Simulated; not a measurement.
**In3Cu: the effect of functional**

In3Cu:

```
In Cu
1.0
     4.57069    0.00000    0.00000
     0.00000    4.57069    0.00000
     0.00000    0.00000    4.57069
In Cu
3 1
Direct
  0.50000 0.50000 0.00000
  0.50000 0.00000 0.50000
  0.00000 0.50000 0.50000
  0.00000 0.00000 0.00000
```

The cell comes from a database or a generator and needn't be the stable form of this composition.

The cell isn't the ideal one: volume scaled by 1.06.

Alike in all runs:

| Item | Value |
| --- | --- |
| Program | unnamed code |
| Task | single point |
| Potentials or basis | built-in PAW |
| k mesh | 6 × 6 × 6 |
| Occupations | fermi-dirac, width 0.05 eV |
| Spin | no spin polarisation |

```tsv
functional	cutoff	pressure (GPa)
LDA	420 eV (not typed: the program's choice for these potentials)	-6.8
r2SCAN	500 eV (not typed: the program's choice for these potentials)	-4.0
PBE	420 eV (not typed: the program's choice for these potentials)	?
```

Q: What does the run with functional PBE give?

A: Pressure -1.9 GPa.

Caveats: the PAW data sets come from PBE, with cores solved anew for the run's functional, which leaves a small shift of forces and pressure (some runs).

Wall times with 4 atoms in the input: PBE single point, 4.3 s; LDA single point, 5.4 s; r2SCAN single point, 10 s. They ran on 2 threads of Intel Xeon at 2.5 GHz (Skylake/Cascade Lake). The times give a sense of scale, and aren't a controlled comparison. The hosts were shared, and the program was a development build.
